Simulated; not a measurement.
**BeCo (Pm-3m): check of PAW against all-electron LAPW from a Python script**

How well does PAW follow the all-electron answer for BeCo (Pm-3m)? Aim: a check of PAW against all-electron LAPW, for BeCo (Pm-3m), run from a script.

All numbers are computed with the Python package of the program. The levels of theory stand in the script.

## Step 1: Starting point

It takes space group Pm-3m (No. 221, cubic). Conventional cell: a = 2.606 Å, b = 2.606 Å, c = 2.606 Å, α = 90.00°, β = 90.00°, γ = 90.00°. Be (site symmetry m-3m) is surrounded by 8 Co at 2.26 Å. Co (site symmetry m-3m) is surrounded by 8 Be at 2.26 Å.

The script holds or builds the structure itself.

## Step 2: The code

Contents of beco.py:

```python
# -*- coding: utf-8 -*-
"""Checking the PAW result for BeCo with LAPW."""

import dft as az
import numpy as np
import pandas as pd


def count_gap(report):
    # lowest empty less highest filled band, counting bands; zero where they overlap
    return max(report.get("gap_by_band_count_ev") or 0.0, 0.0)


def main():
    lattice = az.Lattice.of(
        (2.606, 0.0, 0.0),
        (0.0, 2.606, 0.0),
        (0.0, 0.0, 2.606),
    )
    sites = [
        ("Be", (0.0, 0.0, 0.0)),
        ("Co", (0.5, 0.5, 0.5)),
    ]
    crystal = az.Crystal(lattice=lattice)
    for symbol, position in sites:
        crystal = crystal.atom(symbol, position)
    crystal = crystal.moments(Co=1.8)

    model = (
        crystal.calculation()
        .functional("pbesol")
        .scf(extra_bands=4)
        .spin(az.SpinTreatment.COLLINEAR)
        .occupations("Gaussian")
        .kpoints(length=17)
        .stress()
        .forces()
        .band_table()
    )
    variants = {
        "PAW": model.pseudopotentials("paw"),
        "LAPW": model.pseudopotentials("all_electron", lapw=True),
    }
    # totals differ by the cores that each treatment holds, so compare what does not depend on them
    rows = []
    for label, variant in variants.items():
        summary = variant.run().report
        levels = np.array(summary["eigenvalues_ev"][0]) - summary["fermi_energy_ev"]
        print(label, "levels at the first k-point near E_F:", np.round(levels[np.abs(levels) < 5], 3))
        rows.append((label, summary["n_electrons"], np.trace(summary["stress_gpa"]) / 3, count_gap(summary), summary["magnetization_mub"]))
    print(pd.DataFrame(rows, columns=["treatment", "electrons in bands", "P GPa", "gap by band count eV", "moment muB"]).round(4).to_string(index=False))


if __name__ == "__main__":
    main()
```

## Step 3: Launch

The run is started by

```
> python beco.py
```

The log of the run:

```text
DeckWarning: basis.ecutwfc = 420 eV, auto-derived from the records' recommended cutoffs: set by Be (normal level)
DeckWarning: the band count 14 (scf.n_extra_bands) hosts the net moment |M| = 1.8000 μB (N_el = 19) but caps the reachable moment at 2·n_bands − N_el = 9.0000 μB, below the 15 bands that the automatic rule leaves for it — a moment growing past the seed, or the majority channel's smearing tail, pins there with fewer empty majority states than that count leaves; raise or omit scf.n_extra_bands unless the cap is intended
PAW levels at the first k-point near E_F: [-2.808 -2.808 -0.229 -0.229 -0.229]
DeckWarning: the band count 15 (scf.n_extra_bands) hosts the net moment |M| = 1.8000 μB (N_el = 21) but caps the reachable moment at 2·n_bands − N_el = 9.0000 μB, below the 16 bands that the automatic rule leaves for it — a moment growing past the seed, or the majority channel's smearing tail, pins there with fewer empty majority states than that count leaves; raise or omit scf.n_extra_bands unless the cap is intended
LAPW levels at the first k-point near E_F: [-2.805 -2.805 -0.231 -0.231 -0.231]
treatment  electrons in bands   P GPa  gap by band count eV  moment muB
      PAW                19.0 -9.2460                   0.0      0.3063
     LAPW                21.0 -9.3456                   0.0      0.3062
```

(Warnings from the package without file and line.)

Wall time 13 s (1 thread of Arm Neoverse V2, shared host); peak memory 0.48 GiB.

## Step 4: Run by run

One row for each of the 2 runs:

| run | potentials | energy (eV/atom) | pressure (GPa) | moment (μB/cell) | SCF cycles | CPU time (s) |
| --- | --- | --- | --- | --- | --- | --- |
| 1 | paw | -2591.9847 | -9.25 | 0.31 | 13 | 1.6 |
| 2 | all_electron | -19142.2812 | -9.35 | 0.31 | 11 | 10 |

Energies are free energies F = E - TS of the smeared occupations. Totals under unlike functionals or potentials can't be compared directly.

## Step 5: Summary of results

```
              quantity     value
         runs compared         2
difference in pressure  0.10 GPa
```

What this shows: PAW gives -9.246 GPa and LAPW -9.346 GPa, 0.10 GPa apart. They took 1.6 and 10.3 s of processor time. Caveats:
- The mesh is modest for a metal, so energies can be off by several to tens of meV an atom and pressures by half a GPa or more; differences at equal mesh fare better.
- At these settings the cell as given stands under about -9 GPa, so it isn't at this functional's equilibrium volume.
- Pressure is positive in compression; the treatments may keep other shells as core, so totals and counts of electrons can differ.
